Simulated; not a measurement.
# LaVO3 (Pm-3m): seeking the equilibrium cell, part 3 of 4

Aim: the volume at which the pressure of LaVO3 (Pm-3m) vanishes.

DFT PBE+U (U_eff = 3.2 eV on V 3d), scalar-relativistic, plane waves, PAW.

## Step 5: Next volume, run 4

input.yaml reads:

```yaml
crystal:
  lattice:
    - [3.9538707965, 0.0, 0.0]
    - [0.0, 3.9538707965, 0.0]
    - [0.0, 0.0, 3.9538707965]
  atoms:
    - { symbol: La, position: [0.0, 0.0, 0.0] }
    - { symbol: V, position: [0.5, 0.5, 0.5], spin: 1.63 }
    - { symbol: O, position: [0.5, 0.5, 0.0] }
    - { symbol: O, position: [0.0, 0.5, 0.5] }
    - { symbol: O, position: [0.5, 0.0, 0.5] }
basis:
  ecutwfc: 420
  ecutrho_ratio: 4
kpoints:
  mp_grid: { grid: [6, 6, 6] }
hamiltonian:
  xc: pbe
  hubbard:
    sites:
      - { species: V, l: d, u_eff: 3.25, starting_ns: start.occupation_matrices }
    ns_hold: { iters: 6 }
scf:
  occupations: { method: gaussian, width: 0.05 }
  lower_state_search: "off"
output:
  forces: true
  stress: true
  eigenvalues: true
  populations: true
  hubbard: { sites: [{ species: La, l: f }, { species: V, l: d }] }
magnetization:
  spin_polarized: true
```

The open shells start from the occupation matrices of the run at the neighbouring geometry (file start.occupation_matrices).

The run is started by

```console
$ dft run input.yaml --threads 8 --pin off --max-ram 22528MiB --backend cpu --events-out ev --progress --plain --runs-dir out
```

Output:

```text
Warning: crystal.symmetry: narrowed to the stabiliser of the occupation matrices — unitary ops 48 → 12; lowered by the specified shell (site 1, l: d); largest admitted image defect 1.0e-15, smallest excluded 5.5e-1 — at a splitting's scale: the group the occupation matrices' own texture admits
Warning: RAYON_NUM_THREADS=8 ignored (pool sized by the plan → 8); use --threads N
La: projections on atomic orbitals take those of the free atom [Kr 4d10] 4f0 5s2 5p6 5d1 6s2, of charge +0.00 (hamiltonian.pseudopotentials.projection_atoms); the dataset's partial waves leave at most 1.9e-5 of an orbital's norm unspanned inside its sphere
V: projections on atomic orbitals take those of the free atom [Ne] 3s2 3p6 3d3 4s2, of charge +0.00 (hamiltonian.pseudopotentials.projection_atoms); the dataset's partial waves leave at most 5.8e-7 of an orbital's norm unspanned inside its sphere
O: projections on atomic orbitals take those of the free atom [He] 2s2 2p4, of charge +0.00 (hamiltonian.pseudopotentials.projection_atoms); the dataset's partial waves leave at most 1.9e-8 of an orbital's norm unspanned inside its sphere
hamiltonian.hubbard.sites[].starting_ns: atoms 1 take their starting occupation matrices from start.occupation_matrices, whose run converged (SHA-256 )
[... 10 set-up lines as earlier in the session ...]
Crystal: 5 atoms, lattice volume = 61.811 Å³
Basis set: ecut = 420 eV, 1213 PW (Γ), exchange–correlation on 54×54×54 points (8 copies of the dense FFT grid, shifted against one another)
Bands: 27, of which v1, the nominal top of the filled ones, is band 21 counted from 1 (20 counted from 0)
[... 1 set-up line as earlier in the session ...]
k-points: 32 of 216
[... 8 set-up lines as earlier in the session ...]
Starting moments: Σ|m| = 1.63 μB on 1 of 5 sites
[... 2 set-up lines as earlier in the session ...]
iter 1 solved again at ethr=2.96e-3 eV; its pass at ethr=3.10e-3 eV (dr2=1.24e0 eV) is discarded
SCF iter   1: F=—  HF=-10868.815837 eV  |F-HF|=—  |Δ(HF+E_count)|=         —  Δρ=4.92e-2 (↑4.92e-2 ↓2.49e-2)  dr2=1.25e0  dr2_m=3.33e-1  M=2.000 μB ∫|m|=2.074 μB  β_m=1.00  ethr=2.96e-3  ⟨swp⟩=1.0  Hψ=8281  notcnv=0
preconditioner: auto → Resta (q_TF=auto, 2.558 Å⁻¹)  ε∞=7.9  [insulator: Δε(μ)=0.149 eV  Ē_g=10.135 eV  σ=0.050 eV  W_gap=0.61  n_scr=18 (ndim 8)  ℏωp=26.7 eV  f_vac=0.000  D(μ)=0.16/eV (n_scr^D=0)  ε∞_Penn≈7.9]
spin=Collinear: Resta preconditioning applied to the charge; magnetization (m = ρ↑ − ρ↓) channel mixes plain (no charge-response kernel on spin).
SCF iter   2: F=—  HF=-10869.021411 eV  |F-HF|=—  |Δ(HF+E_count)|=   2.06e-1  Δρ=2.18e-2 (↑2.18e-2 ↓1.64e-2)  dr2=4.02e-1  dr2_m=1.23e-2  M=2.000 μB ∫|m|=2.082 μB  β_m=1.00  ethr=2.96e-3  ⟨swp⟩=2.4  Hψ=3164  notcnv=0
SCF iter   3: F=—  HF=-10869.140286 eV  |F-HF|=—  |Δ(HF+E_count)|=   1.19e-1  Δρ=1.14e-2 (↑1.14e-2 ↓9.54e-3)  dr2=1.35e-1  dr2_m=1.98e-3  M=2.000 μB ∫|m|=2.079 μB  β_m=1.00  ethr=9.57e-4  ⟨swp⟩=2.6  Hψ=2548  notcnv=0  defer=7
SCF iter   4: F=—  HF=-10869.219435 eV  |F-HF|=—  |Δ(HF+E_count)|=   7.91e-2  Δρ=3.25e-3 (↑3.25e-3 ↓2.28e-3)  dr2=8.02e-3  dr2_m=3.31e-4  M=2.000 μB ∫|m|=2.076 μB  β_m=0.30  ethr=3.23e-4  ⟨swp⟩=2.7  Hψ=3702  notcnv=0  defer=33
SCF iter   5: F=—  HF=-10869.251679 eV  |F-HF|=—  |Δ(HF+E_count)|=   3.22e-2  Δρ=1.48e-3 (↑1.48e-3 ↓1.20e-3)  dr2=2.04e-3  dr2_m=9.28e-5  M=2.000 μB ∫|m|=2.075 μB  β_m=1.00  ethr=1.91e-5  ⟨swp⟩=2.5  Hψ=3185  notcnv=0  defer=53
SCF iter   6: F=—  HF=-10869.268044 eV  |F-HF|=—  |Δ(HF+E_count)|=   1.64e-2  Δρ=4.95e-4 (↑4.95e-4 ↓4.71e-4)  dr2=3.25e-4  dr2_m=4.79e-6  M=2.000 μB ∫|m|=2.074 μB  β_m=1.00  ethr=4.85e-6  ⟨swp⟩=2.3  Hψ=3442  notcnv=0  defer=53
SCF iter   7: F=—  HF=-10869.275400 eV  |F-HF|=—  |Δ(HF+E_count)|=   7.36e-3  Δρ=2.32e-4 (↑2.32e-4 ↓2.14e-4)  dr2=5.21e-5  dr2_m=1.72e-6  M=2.000 μB ∫|m|=2.072 μB  β_m=0.30  ethr=7.73e-7  ⟨swp⟩=2.0  Hψ=3058  notcnv=0  defer=53
Mixer restart at iter 7: flushing history
spin-set hold released at iteration 7 (site moments contracting): the magnetisation degrees of freedom join the quasi-Newton model from the next iteration; the mixer history was flushed
SCF iter   8: F=—  HF=-10869.279033 eV  |F-HF|=—  |Δ(HF+E_count)|=         —  Δρ=1.74e-4 (↑1.74e-4 ↓1.67e-4)  dr2=3.77e-5  dr2_m=2.15e-6  M=2.000 μB ∫|m|=2.072 μB  β_m=0.30  ethr=1.24e-7  ⟨swp⟩=2.0  Hψ=3008  notcnv=0  defer=53
SCF iter   9: F=—  HF=-10869.280848 eV  |F-HF|=—  |Δ(HF+E_count)|=   1.82e-3  Δρ=1.42e-4 (↑1.42e-4 ↓1.33e-4)  dr2=2.65e-5  dr2_m=2.37e-6  M=2.000 μB ∫|m|=2.071 μB  β_m=0.65  ethr=8.98e-8  ⟨swp⟩=2.0  Hψ=2967  notcnv=0  defer=53
SCF iter  10: F=—  HF=-10869.282669 eV  |F-HF|=—  |Δ(HF+E_count)|=   1.82e-3  Δρ=7.30e-5 (↑7.30e-5 ↓3.74e-5)  dr2=2.44e-6  dr2_m=1.12e-6  M=2.000 μB ∫|m|=2.069 μB  β_m=0.80  ethr=6.32e-8  ⟨swp⟩=2.2  Hψ=3060  notcnv=0  defer=53
SCF iter  11: F=—  HF=-10869.282672 eV  |F-HF|=—  |Δ(HF+E_count)|=   3.33e-6  Δρ=3.73e-5 (↑2.08e-5 ↓3.73e-5)  dr2=9.08e-7  dr2_m=2.60e-7  M=2.000 μB ∫|m|=2.069 μB  β_m=0.89  ethr=5.80e-9  ⟨swp⟩=2.0  Hψ=3009  notcnv=0  defer=53
SCF iter  12: F=—  HF=-10869.282673 eV  |F-HF|=—  |Δ(HF+E_count)|=   9.75e-7  Δρ=3.12e-5 (↑3.12e-5 ↓1.25e-5)  dr2=1.01e-6  dr2_m=5.80e-8  M=2.000 μB ∫|m|=2.069 μB  β_m=0.80  ethr=2.16e-9  ⟨swp⟩=2.0  Hψ=3029  notcnv=0  defer=53
SCF iter  13: F=-10869.282673 eV  HF=-10869.282673 eV  |F-HF|=3.80e-9  |Δ(HF+E_count)|=   5.84e-8  Δρ=5.05e-6 (↑4.63e-6 ↓5.05e-6)  dr2=2.18e-8  dr2_m=5.79e-9  M=2.000 μB ∫|m|=2.068 μB  ethr=2.38e-10  ⟨swp⟩=6.7  Hψ=7908  notcnv=0
SCF 1 converged in 13 iterations: F = -10869.282673 eV  dr2 = 2.18e-8
SCF converged after 13 iterations
Magnetization: 2.0000 μB (22.0000 up, 20.0000 down)
Absolute magnetization: 2.0734 μB (∫|ρ↑−ρ↓|, with the PAW one-centre terms)
Spin contamination: 0.0084 ħ² per cell (⟨S²⟩ above its minimum at these occupations)
Per-site moments (μB) at R_I (Å): [(0.03353065310550403, 1.1532711515079999), (1.4758532258935488, 0.8154858517781249), (0.007574158686849387, 0.8154858517781249), (0.007574158686849572, 0.8154858517781249), (0.007574158686849379, 0.8154858517781249)]
Free energy (F): -10869.282673 eV
Harris-Foulkes:  -10869.282673 eV  (|F-HF|=3.80e-9)
Internal energy: -10869.282505 eV  (E = F + TS)
E sigma→0 (E₀):  -10869.282589 eV
Entropy (-TS):   -0.000168 eV (-0.034 meV/atom)
Fermi energy:    13.823799 eV
--- Per-component energies (eV) ---
  E_band       = -144.676021
  E_kinetic    = 1051.789651
  E_local      = -2409.446433  (includes V_loc(G=0)·N_el)
  E_nonlocal   = 195.261092
  E_hartree    = 992.081176
  E_xc         = -491.757109
  E_vxc        = -596.210493  (∫ρ·V_xc dr)
  E_hubbard    = 1.846634  (on-site DFT+U / exact-exchange correction)
  E_vhub       = -1.664277  (the Hubbard potential's part of the band-sum identity)
  E_paw        = -7004.187845  (= ΣΔE_a)
  E_vpaw       = -368.581109  (= ΣTr[D̂ρ^β])
  E_aug_tail   = 0.007588  (compensation charges beyond the density's cutoff)
  E_ewald      = -3204.877259
  E_smearing   = -0.000168  (= −TS)
  E_closure    = -0.000000  (closes the sum)
  Σ components = -10869.282673   (vs F -10869.282673, Δ=0.00e0)
--- Specified on-site occupations, and those of the state reported ---
  electrons in the specified blocks: 3.2921 specified, 3.2969 found
  site 1 (l=d) ↑: largest change of an orbital's occupation 0.0017; electrons 2.5859 specified, 2.5871 found; spectral distance 0.0024
  site 1 (l=d) ↓: largest change of an orbital's occupation 0.0010; electrons 0.7062 specified, 0.7098 found; spectral distance 0.0017
--- Forces (eV/Å), atoms counted from 1 ---
  atom   1  La    -0.00000000    -0.00000000    -0.00000000
  atom   2  V      0.00000000     0.00000000     0.00000000
  atom   3  O      0.00000000     0.00000000     0.00000000
  atom   4  O      0.00000000     0.00000000     0.00000000
  atom   5  O      0.00000000     0.00000000     0.00000000
  max |Σ_I F_I| component: 1.27e-28 eV/Å
--- Stress (GPa, compression-positive) ---
       -0.000595       1.235971      -1.235971
        1.235971      -0.000595      -1.235971
       -1.235971      -1.235971      -0.000595
  P = ⅓ Tr σ = -0.0006 GPa (-0.006 kbar)
--- Band table (eV; the first three rows and the last of 64) ---
  k-point 0 ↑: bands = ["-51.7343", "-25.8126", "-25.4985", "-25.4985", "-19.4811", "-5.7273", "-4.6113", "-4.6113", "-3.0166", "-2.9846", "-2.9846", "8.5971", "8.6615", "8.6615", "10.1169", "10.1169", "10.1405", "11.0061", "11.0061", "11.3029", "11.3029", "11.3295", "13.8246", "14.6590", "14.6590", "15.3672", "15.5463"]
  k-point 1 ↑: bands = ["-51.7342", "-25.8145", "-25.5026", "-25.4981", "-19.4684", "-5.8128", "-4.7009", "-4.5996", "-2.9860", "-2.9666", "-2.7291", "8.3664", "8.5608", "8.5847", "9.5333", "9.7237", "9.8175", "10.6033", "10.9568", "11.0064", "11.4659", "11.9675", "14.1507", "14.9066", "15.0096", "15.3936", "15.5238"]
  k-point 2 ↑: bands = ["-51.7339", "-25.8185", "-25.5108", "-25.4975", "-19.4428", "-6.0533", "-4.6716", "-4.5760", "-2.9435", "-2.9299", "-2.3325", "7.8826", "8.3856", "8.4203", "8.8956", "9.2515", "9.3190", "9.5696", "10.8162", "10.8562", "11.6624", "12.8274", "14.7234", "15.1002", "15.2932", "15.4483", "15.4824"]
  k-point 31 ↓: bands = ["-49.9123", "-24.5041", "-23.5104", "-23.5104", "-19.3319", "-4.5945", "-4.5645", "-4.5645", "-3.4020", "-3.3596", "-3.3596", "6.8525", "8.3713", "8.3713", "8.6437", "8.8020", "8.8020", "11.3631", "11.3631", "11.4313", "15.2549", "15.2711", "15.2711", "15.4942", "15.6782", "15.6782", "15.6973"]
Occupation matrices written to <dir>
--- Löwdin populations: 5 sites ---
  site symbol       q [e]    m [muB]
     0     La     10.0089     0.0764
     1      V     11.6600     1.8857
     2      O      6.7300     0.0080
     3      O      6.7300     0.0080
     4      O      6.7300     0.0080
  spilling = 0.003357 (of n_electrons = 42.000000)
--- Occupation matrices: 2 shells (run DFT+U table (all-electron-ortho-atomic); ε = 6.16e-3) ---
  La0 f_4F: site group Oh (m-3m)
  La0 f_4F up     Tr n = 0.1404  λ = 0.008 0.012 0.012 0.018 0.029 0.029 0.032  [4× xyz 0.25 (T1u 0.75) T1u(0.75) | 3× z(x2-y2) 0.33 (T2u 1.00) T2u(1.00)]
  La0 f_4F dn     Tr n = 0.1136  λ = 0.008 0.009 0.009 0.010 0.026 0.026 0.026  [4× xyz 0.25 (T1u 0.75) T1u(0.75) | 3× z(x2-y2) 0.33 (T2u 1.00) T2u(1.00)]
  V1 d_3D: site group Oh (m-3m)
  V1 d_3D up     Tr n = 2.5871  λ = 0.142 0.249 0.249 0.973 0.973  [xz 0.33 (T2g 1.00) T2g(1.00) | 2× z2 0.50 (Eg 0.99) Eg(0.99) | 2× xz 0.33 (T2g 0.99) T2g(0.99)]
  V1 d_3D dn     Tr n = 0.7098  λ = 0.083 0.083 0.102 0.221 0.221  [2× xz 0.33 (T2g 1.00) T2g(1.00) | xz 0.33 (T2g 1.00) T2g(1.00) | 2× z2 0.50 (Eg 1.00) Eg(1.00)]
  specified occupation → V1 d_3D up: matrix, ‖Δ‖_F = 0.0029, Tr Δ = -0.0012, displaced = 0.0032, d_λ = 0.0024; orbital distance = 0.0011
  specified occupation → V1 d_3D dn: matrix, ‖Δ‖_F = 0.0017, Tr Δ = -0.0035, displaced = 0.0018, d_λ = 0.0017; orbital distance = 0.0001
  Tr n, λ and their labels are of the run-group-symmetrised matrices; stabiliser: 12 of 96 elements of G0×{1,Θ} (closed), max defect 1.7e-15 at τ = 1.3e-3
```

It took 2.5 s on 8 threads of Intel Xeon 6975P-C (Granite Rapids), shared host; peak memory 0.72 GiB.

In short: volume 12.362 Å³/atom, pressure 0.00 GPa, gap on the mesh 0.03 eV, moments in the atoms' spheres V 1.48 μB.

## Step 6: The same volume, run 5

input.yaml, as its differences from that of step 5:

```diff
@@ -7,3 +7,3 @@
     - { symbol: La, position: [0.0, 0.0, 0.0] }
-    - { symbol: V, position: [0.5, 0.5, 0.5], spin: 1.63 }
+    - { symbol: V, position: [0.5, 0.5, 0.5], spin: 1.62 }
     - { symbol: O, position: [0.5, 0.5, 0.0] }
@@ -18,6 +18,3 @@
   xc: pbe
-  hubbard:
-    sites:
-      - { species: V, l: d, u_eff: 3.25, starting_ns: start.occupation_matrices }
-    ns_hold: { iters: 6 }
+  hubbard: { sites: [{ species: V, l: d, u_eff: 3.25 }] }
 scf:
@@ -33 +30,7 @@
   spin_polarized: true
+checkpoint:
+  read: start.run
+  write: ck
+  compress: false
+  write_wavefunctions: false
+  write_every: 100000
```

It reads its starting density from start.run, saved by an earlier run on this cell.

The run is started by

```console
$ dft run input.yaml --threads 8 --pin off --max-ram 22528MiB --backend cpu --events-out ev --progress --plain --runs-dir out
```

Output:

```text
Warning: checkpoint.read: spin seed differs: saved 3a4554faac4f…, current f9cbb9489c72…; the loaded state replaces the seed-built initial guess (but the starting_ns of a DFT+U solve that opens without the state's occupation matrices), so the run may converge into the producing seed's basin, or, where the symmetry group that follows from this deck's starting moments and starting_ns does not hold the saved magnetisation, lose that magnetisation at its first build. Where atoms have moved since the state was saved, this difference can also decide whether moments are moved with them. A self-consistent run of this deck without the state starts from its starting moments and, under a DFT+U term, its starting_ns
Warning: RAYON_NUM_THREADS=8 ignored (pool sized by the plan → 8); use --threads N
La: projections on atomic orbitals take those of the free atom [Kr 4d10] 4f0 5s2 5p6 5d1 6s2, of charge +0.00 (hamiltonian.pseudopotentials.projection_atoms); the dataset's partial waves leave at most 1.9e-5 of an orbital's norm unspanned inside its sphere
V: projections on atomic orbitals take those of the free atom [Ne] 3s2 3p6 3d3 4s2, of charge +0.00 (hamiltonian.pseudopotentials.projection_atoms); the dataset's partial waves leave at most 5.8e-7 of an orbital's norm unspanned inside its sphere
O: projections on atomic orbitals take those of the free atom [He] 2s2 2p4, of charge +0.00 (hamiltonian.pseudopotentials.projection_atoms); the dataset's partial waves leave at most 1.9e-8 of an orbital's norm unspanned inside its sphere
[... 10 set-up lines as earlier in the session ...]
Crystal: 5 atoms, lattice volume = 61.811 Å³
Basis set: ecut = 420 eV, 1213 PW (Γ), exchange–correlation on 54×54×54 points (8 copies of the dense FFT grid, shifted against one another)
Bands: 27, of which v1, the nominal top of the filled ones, is band 21 counted from 1 (20 counted from 0)
[... 1 set-up line as earlier in the session ...]
k-points: 32 of 216
[... 8 set-up lines as earlier in the session ...]
Stability of the state it starts from, as read at its close in the collinear treatment: not read negative (Ritz values of 1 − χ₀K, real part plus size of imaginary part, from 0.72 to 0.99, by its mixing steps under the symmetry group of the SCF that read it); its run was given moments
Starting moments: Σ|m| = 1.62 μB on 1 of 5 sites; this step starts from the density that it was given
[... 2 set-up lines as earlier in the session ...]
iter 1 solved again at ethr=7.70e-8 eV; its pass at ethr=3.10e-3 eV (dr2=3.23e-5 eV) is discarded
SCF iter   1: F=—  HF=-10869.282673 eV  |F-HF|=—  |Δ(HF+E_count)|=         —  Δρ=5.20e-6 (↑4.65e-6 ↓5.20e-6)  dr2=2.25e-8  dr2_m=5.87e-9  M=2.000 μB ∫|m|=2.068 μB  β_m=0.30  ethr=7.70e-8  ⟨swp⟩=3.6  Hψ=11784  notcnv=0
preconditioner: auto → Kerker (q_TF=auto, 2.558 Å⁻¹)  [metal: Δε(μ)=0.025 eV  Ē_g=10.817 eV  σ=0.050 eV  W_gap=0.26  n_scr=18 (ndim 8)  ℏωp=26.7 eV  f_vac=0.000  D(μ)=0.13/eV (n_scr^D=0)]
spin=Collinear: Kerker preconditioning applied to the charge; magnetization (m = ρ↑ − ρ↓) channel mixes plain (no charge-response kernel on spin).
SCF iter   2: F=-10869.282673 eV  HF=-10869.282673 eV  |F-HF|=5.45e-9  |Δ(HF+E_count)|=   8.41e-9  Δρ=3.42e-6 (↑3.42e-6 ↓3.13e-6)  dr2=7.37e-9  dr2_m=3.46e-9  M=2.000 μB ∫|m|=2.068 μB  ethr=5.37e-11  ⟨swp⟩=4.7  Hψ=6106  notcnv=0
SCF 1 converged in 2 iterations: F = -10869.282673 eV  dr2 = 7.37e-9
SCF converged after 2 iterations
Magnetization: 2.0000 μB (22.0000 up, 20.0000 down)
Absolute magnetization: 2.0733 μB (∫|ρ↑−ρ↓|, with the PAW one-centre terms)
Spin contamination: 0.0084 ħ² per cell (⟨S²⟩ above its minimum at these occupations)
Per-site moments (μB) at R_I (Å): [(0.03352808496478771, 1.1532711515079999), (1.4758550899792857, 0.8154858517781249), (0.007576435484714283, 0.8154858517781249), (0.00757643548471439, 0.8154858517781249), (0.007576435484714414, 0.8154858517781249)]
Free energy (F): -10869.282673 eV
Harris-Foulkes:  -10869.282673 eV  (|F-HF|=5.45e-9)
Internal energy: -10869.282505 eV  (E = F + TS)
E sigma→0 (E₀):  -10869.282589 eV
Entropy (-TS):   -0.000168 eV (-0.034 meV/atom)
Fermi energy:    13.823770 eV
--- Per-component energies (eV) ---
  E_band       = -144.677151
  E_kinetic    = 1051.790329
  E_local      = -2409.449668  (includes V_loc(G=0)·N_el)
  E_nonlocal   = 195.261471
  E_hartree    = 992.083688
  E_xc         = -491.757145
  E_vxc        = -596.210532  (∫ρ·V_xc dr)
  E_hubbard    = 1.846630  (on-site DFT+U / exact-exchange correction)
  E_vhub       = -1.664274  (the Hubbard potential's part of the band-sum identity)
  E_paw        = -7004.188140  (= ΣΔE_a)
  E_vpaw       = -368.581517  (= ΣTr[D̂ρ^β])
  E_aug_tail   = 0.007588  (compensation charges beyond the density's cutoff)
  E_ewald      = -3204.877259
  E_smearing   = -0.000168  (= −TS)
  E_closure    = -0.000000  (closes the sum)
  Σ components = -10869.282673   (vs F -10869.282673, Δ=0.00e0)
--- Forces (eV/Å), atoms counted from 1 ---
  atom   1  La     0.00000000     0.00000000     0.00000000
  atom   2  V     -0.00000000     0.00000000    -0.00000000
  atom   3  O      0.00000000     0.00000000     0.00000000
  atom   4  O      0.00000000    -0.00000000     0.00000000
  atom   5  O      0.00000000     0.00000000    -0.00000000
  max |Σ_I F_I| component: 7.78e-29 eV/Å
--- Stress (GPa, compression-positive) ---
       -0.000776       1.235936      -1.235936
        1.235936      -0.000776      -1.235936
       -1.235936      -1.235936      -0.000776
  P = ⅓ Tr σ = -0.0008 GPa (-0.008 kbar)
--- Band table (eV; the first three rows and the last of 64) ---
  k-point 0 ↑: bands = ["-51.7344", "-25.8127", "-25.4985", "-25.4985", "-19.4811", "-5.7274", "-4.6113", "-4.6113", "-3.0166", "-2.9846", "-2.9846", "8.5971", "8.6614", "8.6614", "10.1169", "10.1169", "10.1405", "11.0060", "11.0060", "11.3029", "11.3029", "11.3295", "13.8246", "14.6591", "14.6591", "15.3672", "15.5463"]
  k-point 1 ↑: bands = ["-51.7343", "-25.8146", "-25.5027", "-25.4982", "-19.4684", "-5.8128", "-4.7009", "-4.5997", "-2.9860", "-2.9666", "-2.7291", "8.3664", "8.5607", "8.5846", "9.5333", "9.7237", "9.8175", "10.6032", "10.9567", "11.0064", "11.4659", "11.9674", "14.1507", "14.9066", "15.0096", "15.3936", "15.5238"]
  k-point 2 ↑: bands = ["-51.7339", "-25.8185", "-25.5109", "-25.4975", "-19.4428", "-6.0533", "-4.6716", "-4.5761", "-2.9435", "-2.9299", "-2.3325", "7.8825", "8.3856", "8.4203", "8.8955", "9.2515", "9.3189", "9.5695", "10.8162", "10.8561", "11.6623", "12.8274", "14.7233", "15.1002", "15.2932", "15.4483", "15.4824"]
  k-point 31 ↓: bands = ["-49.9124", "-24.5041", "-23.5104", "-23.5104", "-19.3319", "-4.5945", "-4.5646", "-4.5646", "-3.4020", "-3.3596", "-3.3596", "6.8525", "8.3713", "8.3713", "8.6437", "8.8020", "8.8020", "11.3631", "11.3631", "11.4313", "15.2549", "15.2712", "15.2712", "15.4942", "15.6782", "15.6782", "15.6973"]
Occupation matrices written to <dir>
--- Löwdin populations: 5 sites ---
  site symbol       q [e]    m [muB]
     0     La     10.0089     0.0764
     1      V     11.6600     1.8856
     2      O      6.7300     0.0080
     3      O      6.7300     0.0080
     4      O      6.7300     0.0080
  spilling = 0.003357 (of n_electrons = 42.000000)
--- Occupation matrices: 2 shells (run DFT+U table (all-electron-ortho-atomic); ε = 5.13e-3) ---
  La0 f_4F: site group Oh (m-3m)
  La0 f_4F up     Tr n = 0.1404  λ = 0.008 0.012 0.012 0.018 0.029 0.029 0.032  [3× z3 0.33 (T1u 1.00) T1u(1.00) | xyz 1.00 (A2u 1.00) A2u(1.00) | 3× z(x2-y2) 0.33 (T2u 1.00) T2u(1.00)]
  La0 f_4F dn     Tr n = 0.1136  λ = 0.008 0.009 0.009 0.010 0.026 0.026 0.026  [4× xyz 0.25 (T1u 0.75) T1u(0.75) | 3× z(x2-y2) 0.33 (T2u 1.00) T2u(1.00)]
  V1 d_3D: site group Oh (m-3m)
  V1 d_3D up     Tr n = 2.5871  λ = 0.142 0.249 0.249 0.973 0.973  [xz 0.33 (T2g 1.00) T2g(1.00) | 2× z2 0.50 (Eg 0.99) Eg(0.99) | 2× xz 0.33 (T2g 0.99) T2g(0.99)]
  V1 d_3D dn     Tr n = 0.7098  λ = 0.083 0.083 0.102 0.221 0.221  [2× xz 0.33 (T2g 1.00) T2g(1.00) | xz 0.33 (T2g 1.00) T2g(1.00) | 2× z2 0.50 (Eg 1.00) Eg(1.00)]
  Tr n, λ and their labels are of the run-group-symmetrised matrices; stabiliser: 12 of 96 elements of G0×{1,Θ} (closed), max defect 1.7e-15 at τ = 1.1e-3
```

Wall time 2.3 s (8 threads of Intel Xeon 6975P-C (Granite Rapids), shared host); peak memory 0.7 GiB.

Read off: volume 12.362 Å³/atom, pressure 0.00 GPa, gap on the mesh 0.03 eV, moments in the atoms' spheres V 1.48 μB.

## Step 7: The runs together

```csv
run,functional,volume (Å³/atom),pressure (GPa),energy from the first of its functional (meV/atom),k mesh
1,PBE,11.955,6.14,0.0,4×4×4
2,PBE,11.955,6.24,-1.2,6×6×6
3,PBE,12.453,-1.24,-8.6,6×6×6
4,PBE,12.362,0.00,-8.9,6×6×6
5,PBE,12.362,0.00,-8.9,6×6×6
```

[end of part 3 of 4]
